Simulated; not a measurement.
# KNi2S2 (I4/mmm): probes of nuclei, edges and cores, part 2 of 2

Aim: for KNi2S2 (I4/mmm) in the cell below, make these runs: field gradients and densities at the nuclei; the cell as listed in the source, atoms relaxed.

DFT LDA, scalar-relativistic, plane waves, PAW. The steps go on from the part before.

**3. The cell as listed in the source**

input.yaml

```yaml
crystal:
  lattice:
    - [-1.8955, 1.8955, 6.4145]
    - [1.8955, -1.8955, 6.4145]
    - [1.8955, 1.8955, -6.4145]
  atoms:
    - { symbol: K, position: [0.0, 0.0, 0.0] }
    - { symbol: Ni, position: [0.75, 0.25, 0.5] }
    - { symbol: Ni, position: [0.25, 0.75, 0.5] }
    - { symbol: S, position: [0.3499363378, 0.3499363378, 0.0] }
    - { symbol: S, position: [0.6500636622, 0.6500636622, 0.0] }
basis:
  ecutwfc: 420
  ecutrho_ratio: 4
kpoints:
  mp_grid: { grid: [16, 16, 16] }
hamiltonian:
  xc: lda
scf:
  occupations: { method: gaussian, width: 0.05 }
output:
  forces: true
  stress: true
  eigenvalues: true
  populations: true
  efg:
    contact_densities: true
    quadrupole_moments_barn: { S: -0.0694, K: 0.0603, Ni: 0.162 }
relax:
  f_tol: 0.01
  max_steps: 40
```

Command:

```
dft run input.yaml --threads 4 --pin off --max-ram 10240MiB --backend cpu --events-out ev --progress --plain --runs-dir out
```

Log:

```text
Warning: output.stress: scf.convergence.dr2_threshold = 1e-7 eV (the SCF's general default) is looser than the 5e-10 eV advised for a printed stress (1e-10 eV for each atom of the cell: 5). What an SCF threshold leaves in a stress goes as its square root, and in the free energy as the threshold itself, and one threshold admits the most on a small cell: of the crystals measured, under no hybrid functional and no lock of the moments, on runs that ended without the residual-converged pass, on stresses that held no estimate of that error, the worst erred by over 100 MPa in a component at 1e-7 eV an atom and by under 5 at 1e-10. Every solve of this run answers to scf.convergence.dr2_threshold, and the tensor of one is reported: a single SCF on the reported geometry and on this run's grids (its basis.xc_grid and basis.ecutrho_ratio typed), with scf.convergence.dr2_threshold at 5e-10 eV or tighter, prints it and tightens no other solve. Else set scf.convergence.dr2_threshold to 5e-10 eV or tighter. The threshold is an SCF's pass mark: one that does not reach it within its budget of iterations ends unconverged, or closes short of it on a stop that the run arms, and scf.convergence.dr2_threshold's page says what that costs each kind of run
Warning: RAYON_NUM_THREADS=4 ignored (pool sized by the plan → 4); use --threads N
basis.fft_grid_basis auto: the FFT boxes are laid along the combinations [[1, 0, 1], [0, 1, 1], [0, 0, 1]] of the cell's own vectors, 3.791, 3.791 and 6.952 Å long. The dense box has 27×27×48 points. Along the cell's own vectors, as sized, it would have 48×48×48, 3.16 times as many. Of the 16 symmetry operations that the crystal satisfies within crystal.symmetry.tolerance (time reversal apart; of a slab, those that keep its plane) the dense box along the cell's own vectors carries 16, and the one as laid loses 12 of those. basis.fft_grid_basis: typed keeps the cell's own vectors: state it where this run's energies or levels are differenced outside the engine with another run's, or held beside a run that keeps those vectors.
Engine: dft, aarch64-unknown-linux-gnu
Pseudopotentials: kind: paw
Pseudopotential: K, paw, valence charge 9, recommended cutoff 420 eV (normal), K.paw
Pseudopotential: Ni, paw, valence charge 18, recommended cutoff 420 eV (normal), Ni.paw
Pseudopotential: S, paw, valence charge 6, recommended cutoff 420 eV (normal), S.paw
Functional definition: SPW92
  exchange = slater_x
  correlation = pw_c
Crystal: 5 atoms, lattice volume = 92.187 Å³
Basis set: ecut = 420 eV, 1817 PW (Γ), FFT grids on a1+a3, a2+a3, a3
Bands: 35, of which v1, the nominal top of the filled ones, is band 29 counted from 1 (28 counted from 0)
Symmetry: 16 space group operations
Space group: I4/mmm (ITA 139), of the structure as read, at distance tolerance 4.5e-5 Å
k-points: 349 of 4096
Non-local potential: K, projectors of the file, l = 0: 3, l = 1: 2, l = 2: 2
Non-local potential: Ni, projectors of the file, l = 0: 3, l = 1: 2, l = 2: 3, l = 3: 1
Non-local potential: S, projectors of the file, l = 0: 2, l = 1: 2, l = 2: 2
PAW form: soft (Blöchl's): semilocal exchange-correlation on the pseudo side does not see the compensation charge
PAW frozen core: K, regenerated for the run's functional, and the local potential with it (the file was generated under x = pbe(κ = 0.804, μ = 0.2195149727645171), c = pbe(β = 0.06672455060314922))
PAW frozen core: Ni, regenerated for the run's functional, and the local potential with it (the file was generated under x = pbe(κ = 0.804, μ = 0.2195149727645171), c = pbe(β = 0.06672455060314922))
PAW frozen core: S, regenerated for the run's functional, and the local potential with it (the file was generated under x = pbe(κ = 0.804, μ = 0.2195149727645171), c = pbe(β = 0.06672455060314922))
PAW one-centre angular grid: K, 110 points (default); XC on 64 Gauss nodes
PAW one-centre angular grid: Ni, 590 points (default); XC on 64 Gauss nodes
PAW one-centre angular grid: S, 110 points (default); XC on 64 Gauss nodes
Initial density: superposition of atomic densities (neutral atoms: chi_scale 0, normalization atom), corrected by the library's trained network
Initial wavefunctions: pseudopotential atomic-orbital guess
Functional: x = slater, c = lda
SCF iter   1: F=—  HF=-14785.322848 eV  |F-HF|=—  |Δ(HF+E_count)|=         —  Δρ=9.34e-3  dr2=4.83e-2  ethr=1.77e-3  ⟨swp⟩=6.5  Hψ=51192  notcnv=0  defer=85
preconditioner: auto → LDOS  [metal: Δε(μ)=0.002 eV  Ē_g=9.250 eV  σ=0.050 eV  W_gap=0.02  n_scr=24 (ndim 8)  ℏωp=24.2 eV  f_vac=0.041  D(μ)=5.72/eV (n_scr^D=54)  β→1.0]
SCF iter   2: F=—  HF=-14785.325001 eV  |F-HF|=—  |Δ(HF+E_count)|=   2.15e-3  Δρ=1.22e-2  dr2=7.20e-2  ethr=8.48e-5  ⟨swp⟩=2.4  Hψ=26907  notcnv=0  defer=510
SCF iter   3: F=—  HF=-14785.307322 eV  |F-HF|=—  |Δ(HF+E_count)|=   1.77e-2  Δρ=2.67e-3  dr2=4.04e-3  ethr=8.48e-5  ⟨swp⟩=2.1  Hψ=22808  notcnv=0  defer=510
SCF iter   4: F=—  HF=-14785.306209 eV  |F-HF|=—  |Δ(HF+E_count)|=   1.11e-3  Δρ=3.61e-4  dr2=1.32e-4  ethr=7.08e-6  ⟨swp⟩=2.0  Hψ=17609  notcnv=0  defer=510
SCF iter   5: F=—  HF=-14785.306172 eV  |F-HF|=—  |Δ(HF+E_count)|=   3.77e-5  Δρ=1.28e-4  dr2=1.87e-5  ethr=2.31e-7  ⟨swp⟩=2.0  Hψ=18868  notcnv=0  defer=509
SCF iter   6: F=—  HF=-14785.306169 eV  |F-HF|=—  |Δ(HF+E_count)|=   2.65e-6  Δρ=1.00e-4  dr2=6.52e-6  ethr=3.28e-8  ⟨swp⟩=2.0  Hψ=15993  notcnv=0  defer=509
SCF iter   7: F=-14785.306166 eV  HF=-14785.306168 eV  |F-HF|=2.35e-6  |Δ(HF+E_count)|=   6.35e-7  Δρ=5.82e-5  dr2=2.31e-6  ethr=4.39e-9  ⟨swp⟩=8.9  Hψ=54269  notcnv=0
SCF 1 converged in 7 iterations: F = -14785.306166 eV  dr2 = 2.31e-6
relax step   1: F+E_penalty+E_count = -14785.30616589 eV  Δ(F+E_penalty+E_count) = +0.000e0 eV  max|allowed force component| = 1.145e0 eV/Å  Δτ_max = 0.0000 Å  (7 SCF iters, dr2 threshold 2.50e-6 eV, accepted)
Initial density: handed on by an earlier stage of this run
Initial wavefunctions: those handed on with the density
iter 1 solved again at ethr=1.37e-5 eV; its pass at ethr=3.10e-3 eV (dr2=7.79e-3 eV) is discarded
SCF iter   1: F=—  HF=-14785.401776 eV  |F-HF|=—  |Δ(HF+E_count)|=         —  Δρ=4.06e-3  dr2=8.74e-3  ethr=1.37e-5  ⟨swp⟩=2.0  Hψ=41111  notcnv=0  defer=510
preconditioner: auto → LDOS  [metal: Δε(μ)=0.003 eV  Ē_g=9.358 eV  σ=0.050 eV  W_gap=0.03  n_scr=24 (ndim 8)  ℏωp=24.2 eV  f_vac=0.036  D(μ)=6.15/eV (n_scr^D=62)  β→1.0]
SCF iter   2: F=—  HF=-14785.400336 eV  |F-HF|=—  |Δ(HF+E_count)|=   1.44e-3  Δρ=1.97e-3  dr2=3.03e-3  ethr=1.37e-5  ⟨swp⟩=2.0  Hψ=16701  notcnv=0  defer=510
SCF iter   3: F=—  HF=-14785.400077 eV  |F-HF|=—  |Δ(HF+E_count)|=   2.59e-4  Δρ=7.19e-4  dr2=1.15e-3  ethr=5.32e-6  ⟨swp⟩=2.0  Hψ=17126  notcnv=0  defer=510
SCF iter   4: F=—  HF=-14785.399940 eV  |F-HF|=—  |Δ(HF+E_count)|=   1.37e-4  Δρ=1.16e-3  dr2=8.51e-4  ethr=2.01e-6  ⟨swp⟩=2.0  Hψ=16838  notcnv=0  defer=510
SCF iter   5: F=—  HF=-14785.399819 eV  |F-HF|=—  |Δ(HF+E_count)|=   1.22e-4  Δρ=1.52e-4  dr2=9.92e-6  ethr=1.49e-6  ⟨swp⟩=2.0  Hψ=15037  notcnv=0  defer=510
SCF iter   6: F=-14785.399816 eV  HF=-14785.399818 eV  |F-HF|=1.72e-6  |Δ(HF+E_count)|=   1.10e-6  Δρ=4.72e-5  dr2=2.30e-6  ethr=1.74e-8  ⟨swp⟩=10.1  Hψ=48708  notcnv=0
SCF 2 converged in 6 iterations: F = -14785.399816 eV  dr2 = 2.30e-6
relax step   2: F+E_penalty+E_count = -14785.39981590 eV  Δ(F+E_penalty+E_count) = -9.365e-2 eV  max|allowed force component| = 6.279e-1 eV/Å  Δτ_max = 0.0528 Å  (6 SCF iters, dr2 threshold 8.20e-5 eV, accepted)
SCF iter   1: F=—  HF=-14785.442916 eV  |F-HF|=—  |Δ(HF+E_count)|=         —  Δρ=4.92e-3  dr2=9.19e-3  ethr=2.14e-4  ⟨swp⟩=5.1  Hψ=30857  notcnv=0  defer=516
preconditioner: auto → LDOS  [metal: Δε(μ)=0.002 eV  Ē_g=9.458 eV  σ=0.050 eV  W_gap=0.03  n_scr=24 (ndim 8)  ℏωp=24.2 eV  f_vac=0.043  D(μ)=6.91/eV (n_scr^D=62)  β→1.0]
SCF iter   2: F=—  HF=-14785.440811 eV  |F-HF|=—  |Δ(HF+E_count)|=   2.11e-3  Δρ=2.50e-3  dr2=4.09e-3  ethr=1.61e-5  ⟨swp⟩=2.0  Hψ=19364  notcnv=0  defer=515
SCF iter   3: F=—  HF=-14785.440343 eV  |F-HF|=—  |Δ(HF+E_count)|=   4.68e-4  Δρ=7.55e-4  dr2=1.20e-3  ethr=7.17e-6  ⟨swp⟩=2.0  Hψ=17243  notcnv=0  defer=515
SCF iter   4: F=—  HF=-14785.440280 eV  |F-HF|=—  |Δ(HF+E_count)|=   6.31e-5  Δρ=1.54e-3  dr2=1.47e-3  ethr=2.11e-6  ⟨swp⟩=2.0  Hψ=16950  notcnv=0  defer=515
SCF iter   5: F=—  HF=-14785.440086 eV  |F-HF|=—  |Δ(HF+E_count)|=   1.94e-4  Δρ=4.06e-4  dr2=1.31e-4  ethr=2.11e-6  ⟨swp⟩=2.0  Hψ=13859  notcnv=0  defer=515
SCF iter   6: F=—  HF=-14785.440072 eV  |F-HF|=—  |Δ(HF+E_count)|=   1.32e-5  Δρ=1.37e-4  dr2=1.84e-5  ethr=4.32e-8  ⟨swp⟩=9.8  Hψ=57130  notcnv=0
SCF iter   7: F=-14785.440070 eV  HF=-14785.440071 eV  |F-HF|=8.02e-7  |Δ(HF+E_count)|=   1.84e-6  Δρ=3.19e-5  dr2=1.26e-6  ethr=3.22e-8  ⟨swp⟩=5.0  Hψ=41738  notcnv=0
SCF 3 converged in 7 iterations: F = -14785.440070 eV  dr2 = 1.26e-6
relax step   3: F+E_penalty+E_count = -14785.44006981 eV  Δ(F+E_penalty+E_count) = -4.025e-2 eV  max|allowed force component| = 2.188e-2 eV/Å  Δτ_max = 0.0623 Å  (7 SCF iters, dr2 threshold 2.46e-5 eV, accepted)
iter 1 solved again at ethr=2.22e-9 eV; its pass at ethr=3.10e-3 eV (dr2=1.26e-6 eV) is discarded
SCF iter   1: F=—  HF=-14785.440071 eV  |F-HF|=—  |Δ(HF+E_count)|=         —  Δρ=3.19e-5  dr2=1.26e-6  ethr=2.22e-9  ⟨swp⟩=1.0  Hψ=32806  notcnv=0
preconditioner: auto → LDOS  [metal: Δε(μ)=0.001 eV  Ē_g=9.456 eV  σ=0.050 eV  W_gap=0.01  n_scr=24 (ndim 8)  ℏωp=24.2 eV  f_vac=0.045  D(μ)=6.86/eV (n_scr^D=62)  β→1.0]
SCF iter   2: F=—  HF=-14785.440071 eV  |F-HF|=—  |Δ(HF+E_count)|=   6.08e-8  Δρ=9.03e-6  dr2=3.88e-7  ethr=2.22e-9  ⟨swp⟩=2.1  Hψ=15838  notcnv=0
SCF iter   3: F=—  HF=-14785.440071 eV  |F-HF|=—  |Δ(HF+E_count)|=   6.99e-8  Δρ=3.73e-5  dr2=7.46e-7  ethr=6.81e-10  ⟨swp⟩=2.1  Hψ=21066  notcnv=0  recentre
SCF iter   4: F=-14785.440070 eV  HF=-14785.440070 eV  |F-HF|=4.97e-8  |Δ(HF+E_count)|=   1.46e-7  Δρ=7.87e-6  dr2=5.26e-8  ethr=1.75e-10  ⟨swp⟩=4.3  Hψ=50491  notcnv=0
SCF 4 converged in 4 iterations: F = -14785.440070 eV  dr2 = 5.26e-8
relax step   4: F+E_penalty+E_count = -14785.44007042 eV  Δ(F+E_penalty+E_count) = -6.146e-7 eV  max|allowed force component| = 2.190e-2 eV/Å  Δτ_max = 0.0000 Å  (4 SCF iters, accepted)
SCF iter   1: F=—  HF=-14785.440126 eV  |F-HF|=—  |Δ(HF+E_count)|=         —  Δρ=1.87e-4  dr2=1.11e-5  ethr=2.00e-7  ⟨swp⟩=2.5  Hψ=24953  notcnv=0  defer=122
preconditioner: auto → LDOS  [metal: Δε(μ)=0.002 eV  Ē_g=9.460 eV  σ=0.050 eV  W_gap=0.02  n_scr=24 (ndim 8)  ℏωp=24.2 eV  f_vac=0.045  D(μ)=6.86/eV (n_scr^D=62)  β→1.0]
SCF iter   2: F=—  HF=-14785.440121 eV  |F-HF|=—  |Δ(HF+E_count)|=   4.44e-6  Δρ=8.35e-5  dr2=4.00e-6  ethr=1.95e-8  ⟨swp⟩=2.0  Hψ=19557  notcnv=0  defer=131
SCF iter   3: F=—  HF=-14785.440121 eV  |F-HF|=—  |Δ(HF+E_count)|=   5.73e-7  Δρ=2.40e-5  dr2=1.04e-6  ethr=7.02e-9  ⟨swp⟩=2.0  Hψ=17137  notcnv=0  defer=131
SCF iter   4: F=—  HF=-14785.440121 eV  |F-HF|=—  |Δ(HF+E_count)|=   4.89e-8  Δρ=4.66e-5  dr2=1.32e-6  ethr=1.83e-9  ⟨swp⟩=2.0  Hψ=17561  notcnv=0  defer=131
SCF iter   5: F=—  HF=-14785.440121 eV  |F-HF|=—  |Δ(HF+E_count)|=   1.78e-7  Δρ=1.36e-5  dr2=1.55e-7  ethr=1.83e-9  ⟨swp⟩=2.0  Hψ=14129  notcnv=0  defer=131
SCF iter   6: F=-14785.440121 eV  HF=-14785.440121 eV  |F-HF|=2.48e-8  |Δ(HF+E_count)|=   1.50e-8  Δρ=5.39e-6  dr2=2.75e-8  ethr=1.75e-10  ⟨swp⟩=7.6  Hψ=43169  notcnv=0
SCF 5 converged in 6 iterations: F = -14785.440121 eV  dr2 = 2.75e-8
relax step   5: F+E_penalty+E_count = -14785.44012056 eV  Δ(F+E_penalty+E_count) = -5.014e-5 eV  max|allowed force component| = 1.009e-3 eV/Å  Δτ_max = 0.0022 Å  (6 SCF iters, accepted)
SCF converged after 6 iterations
Free energy (F): -14785.440121 eV
Harris-Foulkes:  -14785.440121 eV  (|F-HF|=2.48e-8)
Internal energy: -14785.431549 eV  (E = F + TS)
E sigma→0 (E₀):  -14785.435835 eV
Entropy (-TS):   -0.008572 eV (-1.714 meV/atom)
Fermi energy:    9.021820 eV
--- Per-component energies (eV) ---
  E_band       = -945.660466
  E_kinetic    = 1039.482577
  E_local      = -12826.848225  (includes V_loc(G=0)·N_el)
  E_nonlocal   = 1360.902115
  E_hartree    = 5572.745756
  E_xc         = -495.236755
  E_vxc        = -558.858810  (∫ρ·V_xc dr)
  E_paw        = -5013.892408  (= ΣΔE_a)
  E_vpaw       = -1105.854137  (= ΣTr[D̂ρ^β])
  E_aug_tail   = 0.000894  (compensation charges beyond the density's cutoff)
  E_ewald      = -4424.017639
  E_core_change = 1.432136  (= ΣΔE_core)
  E_smearing   = -0.008572  (= −TS)
  E_closure    = 0.000000  (closes the sum)
  Σ components = -14785.440121   (vs F -14785.440121, Δ=0.00e0)
--- Forces (eV/Å), atoms counted from 1 ---
  atom   1  K      0.00000000     0.00000000    -0.00000000
  atom   2  Ni     0.00000000     0.00000000     0.00000000
  atom   3  Ni     0.00000000     0.00000000     0.00000000
  atom   4  S      0.00000000     0.00000000    -0.00100881
  atom   5  S      0.00000000     0.00000000     0.00100881
  max |Σ_I F_I| component: 2.26e-17 eV/Å
--- Stress (GPa, compression-positive) ---
       -4.949885       0.000000       0.000000
        0.000000      -4.949885      -0.000000
        0.000000      -0.000000      -4.878931
  P = ⅓ Tr σ = -4.9262 GPa (-49.262 kbar)
--- PAW observables at the nuclei: V_zz in 10²¹ V/m², potentials from the cell's mean, atoms counted from 1 ---
  atom   1  K  V_zz =    -0.953745   η = 0.0000   by run symmetry: allowed   C_q = -1.3906 MHz
            electrostatic potential = -2067.423928 V   contact ρ = 34516.767553 e/Å³
  atom   2  Ni V_zz =    +2.099034   η = 0.0000   by run symmetry: allowed   C_q = +8.2222 MHz
            electrostatic potential = -3567.063162 V   contact ρ = 129689.222901 e/Å³
  atom   3  Ni V_zz =    +2.099034   η = 0.0000   by run symmetry: allowed   C_q = +8.2222 MHz
            electrostatic potential = -3567.063162 V   contact ρ = 129689.222901 e/Å³
  atom   4  S  V_zz =    -2.503613   η = 0.0000   by run symmetry: allowed   C_q = +4.2013 MHz
            electrostatic potential = -1633.583885 V   contact ρ = 19602.948671 e/Å³
  atom   5  S  V_zz =    -2.503613   η = 0.0000   by run symmetry: allowed   C_q = +4.2013 MHz
            electrostatic potential = -1633.583885 V   contact ρ = 19602.948671 e/Å³
--- Band table (eV; the first three rows and the last of 349) ---
  k-point 0: bands = ["-93.5015", "-93.4927", "-54.3767", "-54.3767", "-54.3502", "-54.3398", "-54.3265", "-54.3265", "-21.4539", "-5.7948", "-5.3988", "-5.0472", "-5.0472", "-4.2376", "3.0284", "3.8965", "4.1731", "4.1731", "4.5060", "4.5060", "5.7319", "7.2537", "7.4987", "7.5891", "7.9000", "7.9000", "8.3381", "9.8822", "9.9148", "9.9148", "10.6417", "12.3217", "12.5634", "13.0586", "13.7121"]
  k-point 1: bands = ["-93.5013", "-93.4929", "-54.3769", "-54.3746", "-54.3500", "-54.3400", "-54.3287", "-54.3263", "-21.4522", "-5.7670", "-5.3819", "-5.0573", "-5.0429", "-4.2525", "3.0681", "3.9137", "4.0972", "4.1851", "4.3964", "4.5167", "5.7685", "7.2344", "7.4918", "7.5460", "7.7963", "7.8111", "8.3946", "9.7001", "9.7884", "9.8400", "10.9888", "12.5064", "12.7509", "13.2795", "13.7672"]
  k-point 2: bands = ["-93.5009", "-93.4934", "-54.3776", "-54.3687", "-54.3494", "-54.3405", "-54.3348", "-54.3258", "-21.4471", "-5.6912", "-5.3345", "-5.0860", "-5.0239", "-4.2932", "3.1416", "3.9436", "3.9639", "4.0971", "4.2186", "4.5503", "5.8643", "7.1883", "7.4342", "7.4597", "7.5870", "7.5991", "8.4675", "9.4189", "9.4875", "9.7079", "11.6096", "12.9641", "13.2707", "13.8789", "13.9214"]
  k-point 348: bands = ["-93.5015", "-93.4927", "-54.3767", "-54.3767", "-54.3502", "-54.3398", "-54.3265", "-54.3265", "-21.4539", "-6.0218", "-5.0472", "-5.0472", "-4.8469", "-4.5794", "3.4252", "3.5446", "4.1552", "4.1552", "4.5218", "4.5218", "5.7323", "7.2260", "7.5900", "7.8177", "7.9199", "7.9199", "8.3381", "8.6679", "9.9260", "9.9260", "11.8256", "12.1188", "12.5077", "13.2737", "14.4051"]
--- Relaxed structure (5 steps of the walk, 5 accepted, 0 SCFs on fresh bases) ---
  F+E_penalty+E_count = -14785.44012056 eV   max|allowed force component| = 1.009e-3 eV/Å
  atoms:
    - { symbol: K, position: [6.760945810183069e-21, 6.7609458101833405e-21, -1.8654112409778035e-36] }
    - { symbol: Ni, position: [0.7499999999999999, 0.25, 0.5] }
    - { symbol: Ni, position: [0.25, 0.7499999999999999, 0.5] }
    - { symbol: S, position: [0.34079730886850795, 0.34079730886850795, 3.691132881083757e-36] }
    - { symbol: S, position: [0.659202691131492, 0.659202691131492, -4.5523972200032956e-35] }
--- Löwdin populations: 5 sites ---
  site symbol       q [e]
     0      K      8.2939
     1     Ni     17.4762
     2     Ni     17.4762
     3      S      6.5261
     4      S      6.5261
  spilling = 0.012308 (of n_electrons = 57.000000)
```

It took 63 s on 4 threads of Arm Neoverse V2, shared host; peak memory 1 GiB.

Relaxation path:

| step | energy from step 1 (meV/atom) | largest force component (eV/Å) |
| --- | --- | --- |
| 1 | 0.0 | 1.145 |
| 2 | -18.7 | 0.628 |
| 3 | -26.8 | 0.022 |
| 4 | -26.8 | 0.022 |
| 5 | -26.8 | 0.001 |

Step 1 is the start. The run keeps the 16 symmetry operations that it found, so it can't reach a distortion that breaks them.

In short: volume 18.437 Å³/atom, pressure -4.93 GPa, no gap.

| site | Vzz (10²¹ V/m²) | η | isotope | CQ (MHz) |
| --- | --- | --- | --- | --- |
| K1 | -0.954 | 0.00 | 39K | -1.39 |
| Ni2 | 2.099 | 0.00 | 61Ni | 8.22 |
| Ni3 | 2.099 | 0.00 | 61Ni | 8.22 |
| S4 | -2.504 | 0.00 | 33S | 4.20 |
| S5 | -2.504 | 0.00 | 33S | 4.20 |

**4. Results**

This closing draws on all 2 parts.

| quantity | value |
| --- | --- |
| largest field gradient | 2.74 × 10²¹ V/m² at Ni2 |
| largest field gradient (listed cell) | -2.50 × 10²¹ V/m² at S4 |
| pressure at the listed cell | -4.9 GPa |

**Reading.** At the listed cell this level shows -4.9 GPa: it wants a smaller volume, 16.36 against 18.44 Å³/atom. Spin polarisation wasn't allowed in this run.
